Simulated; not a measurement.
# C₂H₄FNO₂Si: one molecule under many settings

How do the results and run time of C₂H₄FNO₂Si respond when the settings are drawn wide?

Method: the settings change from run to run; program: unnamed code, Gaussian basis.

### Step 1. The molecule

The geometry comes from an earlier relaxation with PBE0-D4 in a triple-zeta def2 set; it is a stationary point, not always the lowest conformer.

SMILES `CO[SiH](F)N=C=O`, 11 atoms, charge 0, spin multiplicity 1.

Atoms are counted from 1 here; the program's logs count them from 0.

Bond lengths: C1–O2 1.414 Å, C1–H8 1.094 Å, C1–H9 1.090 Å, C1–H10 1.093 Å, O2–Si3 1.610 Å, Si3–F4 1.589 Å, Si3–N5 1.700 Å, Si3–H11 1.466 Å, N5–C6 1.196 Å, C6–O7 1.162 Å. Angles: O2–C1–H8 111.2°, O2–C1–H9 107.9°, O2–C1–H10 110.8°, H8–C1–H9 108.9°, H8–C1–H10 109.1°, H9–C1–H10 108.9°, C1–O2–Si3 127.2°, O2–Si3–F4 111.1°, O2–Si3–N5 110.0°, O2–Si3–H11 108.3°, F4–Si3–N5 106.4°, F4–Si3–H11 109.0°, N5–Si3–H11 112.1°, Si3–N5–C6 158.7°, N5–C6–O7 177.8°.

### Step 2. rPW86-PBE/ANO-RCC-VTZP

This run has atoms shaken by 0.08 Å, a grid of angular degree 47.

File in.yaml:

```yaml
crystal:
  periodic: [false, false, false]
  atoms:
    - {symbol: C, position_ang: [-1.882683, 0.081172, 0.090372]}
    - {symbol: O, position_ang: [-0.862746, -1.081637, 0.032345]}
    - {symbol: Si, position_ang: [0.721214, -0.867351, -0.401382]}
    - {symbol: F, position_ang: [0.874322, -0.802258, -1.934926]}
    - {symbol: N, position_ang: [1.407564, 0.443820, 0.478084]}
    - {symbol: C, position_ang: [2.100228, 1.143353, 0.739951]}
    - {symbol: O, position_ang: [3.098950, 1.987542, 1.195427]}
    - {symbol: H, position_ang: [-1.517133, 1.036440, 0.484794]}
    - {symbol: H, position_ang: [-2.880783, -0.326942, 0.506756]}
    - {symbol: H, position_ang: [-2.125740, 0.379562, -1.142562]}
    - {symbol: H, position_ang: [1.278655, -2.220318, -0.020346]}
basis:
  gaussian: {orbitals: ANO-RCC-VTZP, final_grid: {core_spheres: 20, valence_spheres: 16, degree: 47}}
hamiltonian: {xc: {name: rPW86-PBE}}
output: {forces: true}
```

Launch:

```sh
> dft run in.yaml --threads 2 --pin off --events-out ev --progress --plain --max-ram 32768MiB --backend cpu
```

The log of the run (excerpt; [...] marks lines left out):

```text
Functional definition: rPW86-PBE
  name "rPW86-PBE"
  cite "Murray, Lee & Langreth, J. Chem. Theory Comput. 5, 2754 (2009) doi:10.1021/ct900365q"
  cite "Perdew, Burke & Ernzerhof, Phys. Rev. Lett. 77, 3865 (1996) doi:10.1103/PhysRevLett.77.3865"
  parent pbe
[...]
1861 factors; their error is unknown
[...]
mean field -18373.85414122 eV, -675.2266854444 hartree, gradient 1.7e-5 eV, S^2 0.000000; 0 other end points of the search recorded, 0 dependent functions left out
[...]
reference -18373.85432377 eV, -675.2266921528 hartree; 31, 31 occupied and 239, 239 virtual orbitals, 1861 factors
Total energy: -18373.85432377 eV, -675.2266921528 hartree
Relativity: scalar
Atom 0 at    -1.882683     0.081172     0.090372 Å, force    -1.062824    -1.071257    -4.044166 eV/Å
Atom 1 at    -0.862746    -1.081637     0.032345 Å, force    -1.221837     2.308491     0.436146 eV/Å
Atom 2 at     0.721214    -0.867351    -0.401382 Å, force    -1.493056    -2.870292     2.938449 eV/Å
Atom 3 at     0.874322    -0.802258    -1.934926 Å, force     0.512984     0.911007    -2.614739 eV/Å
Atom 4 at     1.407564     0.443820     0.478084 Å, force   -19.903073   -19.861538    -8.477267 eV/Å
Atom 5 at     2.100228     1.143353     0.739951 Å, force    26.551216    25.220770    11.097886 eV/Å
Atom 6 at     3.098950     1.987542     1.195427 Å, force    -6.060606    -4.736281    -2.845778 eV/Å
Atom 7 at    -1.517133     1.036440     0.484794 Å, force     0.129322    -0.554531     0.576453 eV/Å
Atom 8 at    -2.880783    -0.326942     0.506756 Å, force     1.886652     0.684014    -0.338700 eV/Å
Atom 9 at    -2.125740     0.379562    -1.142562 Å, force     0.488198    -0.880153     3.259709 eV/Å
Atom 10 at     1.278655    -2.220318    -0.020346 Å, force     0.173022     0.849769     0.012008 eV/Å
Dipole moment:    -0.723213    -0.238790    -0.176735 e Å
```

It took 16 s on 2 threads of AMD EPYC 7R13, shared host; peak memory 0.63 GiB.

Largest force 38.265 eV/Å, dipole 3.76 D.

### Step 3. PBEsol/def2-SVPD

Options: charge +1, multiplicity 2, restricted open-shell orbitals.

File in.yaml:

```yaml
crystal:
  periodic: [false, false, false]
  atoms:
    - {symbol: C, position_ang: [-1.879900, 0.060483, -0.002867]}
    - {symbol: O, position_ang: [-0.926300, -0.982989, 0.037693]}
    - {symbol: Si, position_ang: [0.631129, -0.893576, -0.358877]}
    - {symbol: F, position_ang: [0.810232, -0.671031, -1.922187]}
    - {symbol: N, position_ang: [1.349863, 0.446820, 0.401629]}
    - {symbol: C, position_ang: [2.210052, 1.200038, 0.751868]}
    - {symbol: O, position_ang: [3.014985, 1.954173, 1.116833]}
    - {symbol: H, position_ang: [-1.503288, 0.959464, 0.493837]}
    - {symbol: H, position_ang: [-2.774438, -0.281832, 0.517543]}
    - {symbol: H, position_ang: [-2.142472, 0.305585, -1.035329]}
    - {symbol: H, position_ang: [1.275736, -2.154037, 0.020557]}
basis:
  gaussian: {orbitals: def2-SVPD}
total_charge: 1
magnetization: {spin_polarized: false, initial_magnetization: 1}
hamiltonian: {xc: {name: PBEsol}}
output: {forces: true}
```

The command is unchanged.

The log of the run (excerpt; [...] marks lines left out):

```text
Functional definition: PBEsol
  name "PBEsol"
  cite "Perdew et al., Phys. Rev. Lett. 100, 136406 (2008) doi:10.1103/PhysRevLett.100.136406"
  cite "Perdew, Burke & Ernzerhof, Phys. Rev. Lett. 77, 3865 (1996) doi:10.1103/PhysRevLett.77.3865"
  parent pbesol
[...]
1552 factors; their error is unknown
[...]
mean field -18235.75328873 eV, -670.1515727233 hartree, gradient 1.9e-6 eV, S^2 0.750000; 10 other end points of the search recorded, 0 dependent functions left out
[...]
reference -18235.75335023 eV, -670.1515749833 hartree; 31, 30 occupied and 154, 155 virtual orbitals, 1552 factors
Total energy: -18235.75335023 eV, -670.1515749833 hartree
Atom 0 at    -1.879900     0.060483    -0.002867 Å, force     0.231593    -1.352429     1.004172 eV/Å
Atom 1 at    -0.926300    -0.982989     0.037693 Å, force    -2.878287     0.926940     0.574965 eV/Å
Atom 2 at     0.631129    -0.893576    -0.358877 Å, force     2.735340    -1.533457    -0.304502 eV/Å
Atom 3 at     0.810232    -0.671031    -1.922187 Å, force    -0.158005     0.448292    -0.971093 eV/Å
Atom 4 at     1.349863     0.446820     0.401629 Å, force    -1.645010    -0.737315    -0.605377 eV/Å
Atom 5 at     2.210052     1.200038     0.751868 Å, force     1.310287     1.175026     0.824519 eV/Å
Atom 6 at     3.014985     1.954173     1.116833 Å, force     0.552483     0.494887     0.182370 eV/Å
Atom 7 at    -1.503288     0.959464     0.493837 Å, force     0.475985     0.783756     0.015511 eV/Å
Atom 8 at    -2.774438    -0.281832     0.517543 Å, force    -0.559144    -0.308145     0.130637 eV/Å
Atom 9 at    -2.142472     0.305585    -1.035329 Å, force    -0.102013     0.308426    -1.030531 eV/Å
Atom 10 at     1.275736    -2.154037     0.020557 Å, force     0.036772    -0.205981     0.179328 eV/Å
Dipole moment:    -0.623833     0.130489     0.319555 e Å
```

Wall time 31 s (2 threads of AMD EPYC 7R13, shared host); peak memory 0.65 GiB.

Largest force 3.151 eV/Å.

### Step 4. BLYP/ANO-RCC-VTZP

Options: charge -1, multiplicity 2, D3(BJ) dispersion.

Edit in.yaml of step 3 so:

```diff
@@ -15,6 +15,6 @@
 basis:
-  gaussian: {orbitals: def2-SVPD}
-total_charge: 1
-magnetization: {spin_polarized: false, initial_magnetization: 1}
-hamiltonian: {xc: {name: PBEsol}}
+  gaussian: {orbitals: ANO-RCC-VTZP}
+total_charge: -1
+magnetization: {spin_polarized: true, initial_magnetization: 1}
+hamiltonian: {xc: {name: BLYP}, dispersion: d3bj}
 output: {forces: true}
```

Same command.

The log of the run (excerpt; [...] marks lines left out):

```text
Functional definition: BLYP
  name "BLYP"
  cite "Becke, Phys. Rev. A 38, 3098 (1988) doi:10.1103/PhysRevA.38.3098"
  cite "Lee, Yang & Parr, Phys. Rev. B 37, 785 (1988) doi:10.1103/PhysRevB.37.785"
[...]
1861 factors; their error is unknown
[...]
mean field -18347.93172660 eV, -674.2740542778 hartree, gradient 3.8e-5 eV, S^2 0.750078; 6 other end points of the search recorded, 0 dependent functions left out
[...]
reference -18347.93206908 eV, -674.2740668637 hartree; 32, 31 occupied and 238, 239 virtual orbitals, 1861 factors
Total energy: -18348.42394131 eV, -674.2921428346 hartree
Relativity: scalar
Atom 0 at    -1.879900     0.060483    -0.002867 Å, force    -0.479741     0.491705     0.021156 eV/Å
Atom 1 at    -0.926300    -0.982989     0.037693 Å, force     0.060649    -0.813947     0.231904 eV/Å
Atom 2 at     0.631129    -0.893576    -0.358877 Å, force     0.011784    -0.359428     0.761496 eV/Å
Atom 3 at     0.810232    -0.671031    -1.922187 Å, force     0.264678     0.089912    -1.290046 eV/Å
Atom 4 at     1.349863     0.446820     0.401629 Å, force    -0.527535     0.022886    -0.073914 eV/Å
Atom 5 at     2.210052     1.200038     0.751868 Å, force    -0.588254    -1.490622    -0.368687 eV/Å
Atom 6 at     3.014985     1.954173     1.116833 Å, force     1.516444     1.866992     0.732786 eV/Å
Atom 7 at    -1.503288     0.959464     0.493837 Å, force     0.031036     0.198036     0.084750 eV/Å
Atom 8 at    -2.774438    -0.281832     0.517543 Å, force    -0.290349    -0.055666     0.144997 eV/Å
Atom 9 at    -2.142472     0.305585    -1.035329 Å, force    -0.094848     0.099837    -0.251992 eV/Å
Atom 10 at     1.275736    -2.154037     0.020557 Å, force     0.096135    -0.049704     0.007550 eV/Å
Dipole moment:     0.989072     0.248734    -0.166292 e Å
```

Run time: 29 s. Hardware: 2 threads of AMD EPYC 7R13, shared host; peak memory 1 GiB.

Largest force 2.514 eV/Å, ⟨S²⟩ 0.750.

### Step 5. wPBEh/6-31G*

Set apart from the defaults: a point charge of -1.00 e beside it, the search for lower states set to light.

Edit in.yaml of step 4 so:

```diff
@@ -15,6 +15,4 @@
 basis:
-  gaussian: {orbitals: ANO-RCC-VTZP}
-total_charge: -1
-magnetization: {spin_polarized: true, initial_magnetization: 1}
-hamiltonian: {xc: {name: BLYP}, dispersion: d3bj}
-output: {forces: true}
+  gaussian: {orbitals: "6-31G*", point_charges: [{charge: -1.00, position_ang: [6.646, 0.013, -0.364]}]}
+hamiltonian: {xc: {name: wPBEh}}
+scf: {lower_state_search: light}
```

Launched as before.

The log of the run (excerpt; [...] marks lines left out):

```text
Functional definition: wPBEh
  name "wPBEh"
  cite "Heyd, Scuseria & Ernzerhof, J. Chem. Phys. 118, 8207 (2003) doi:10.1063/1.1564060"
  cite "Krukau, Vydrov, Izmaylov & Scuseria, J. Chem. Phys. 125, 224106 (2006) doi:10.1063/1.2404663"
  cite "Heyd & Scuseria, J. Chem. Phys. 120, 7274 (2004) doi:10.1063/1.1668634"
  cite "Ernzerhof & Perdew, J. Chem. Phys. 109, 3313 (1998) doi:10.1063/1.476928"
  cite "Perdew, Burke & Ernzerhof, Phys. Rev. Lett. 77, 3865 (1996) doi:10.1103/PhysRevLett.77.3865"
  parent pbe
[...]
1098 factors; integrals over basis functions are off by at most 8.0e-4 eV
117 factors; integrals over basis functions are off by at most 2.5e-7 eV
[...]
mean field -18307.75432155 eV, -672.7975618754 hartree, gradient 3.7e-5 eV, S^2 0.000000; 0 other end points of the search recorded, 0 dependent functions left out
reference -18307.75435299 eV, -672.7975630307 hartree; 31, 31 occupied and 86, 86 virtual orbitals, 1098 factors
Total energy: -18307.75435299 eV, -672.7975630307 hartree
```

Wall time 2 s (2 threads of AMD EPYC 7R13, shared host); peak memory 0.29 GiB.

### Step 6. RPA/ANO-RCC-VTZP

Options: finite nuclei, high accuracy.

Edit in.yaml of step 5 so:

```diff
@@ -15,4 +15,5 @@
 basis:
-  gaussian: {orbitals: "6-31G*", point_charges: [{charge: -1.00, position_ang: [6.646, 0.013, -0.364]}]}
-hamiltonian: {xc: {name: wPBEh}}
-scf: {lower_state_search: light}
+  gaussian: {orbitals: ANO-RCC-VTZP, nuclear_model: gaussian}
+hamiltonian: {xc: {name: HF}}
+correlation: {method: rpa}
+accuracy: high
```

Launched as before.

The log of the run:

```text
Functional definition: HF
  name "HF"
  cite "Fock, Z. Phys. 61, 126 (1930) doi:10.1007/BF01340294"
  parent pbe
  exchange = exact_x
  correlation = 0
5112 factors; integrals over basis functions are off by at most 3.4e-9 eV
mean field evaluation 1: about -18276.1792 eV, gradient 5.2e1 eV
mean field evaluation 2: about -18276.3741 eV, gradient 5.3e1 eV
mean field evaluation 4: about -18281.3520 eV, gradient 4.5e0 eV
mean field evaluation 8: about -18281.4186 eV, gradient 5.2e-1 eV
mean field evaluation 16: about -18281.4192 eV, gradient 1.5e-8 eV
mean field -18281.41915671 eV, -671.8297624181 hartree, gradient 1.5e-8 eV, S^2 0.000000; 0 other end points of the search recorded, 0 dependent functions left out
11 core orbitals not correlated: weight in the atoms' cores, before any rotation towards them, 1.000 or more for the frozen orbitals, at most 0.000 for the correlated occupied ones
reference -18281.41915671 eV, -671.8297624181 hartree; 20, 20 occupied and 239, 239 virtual orbitals, 5112 factors
Total energy: -18323.20046815 eV, -673.3651972933 hartree
Relativity: scalar
```

Wall time 2.6 min (2 threads of AMD EPYC 7R13, shared host); peak memory 3 GiB.

(Continued in part 2 of 2.)
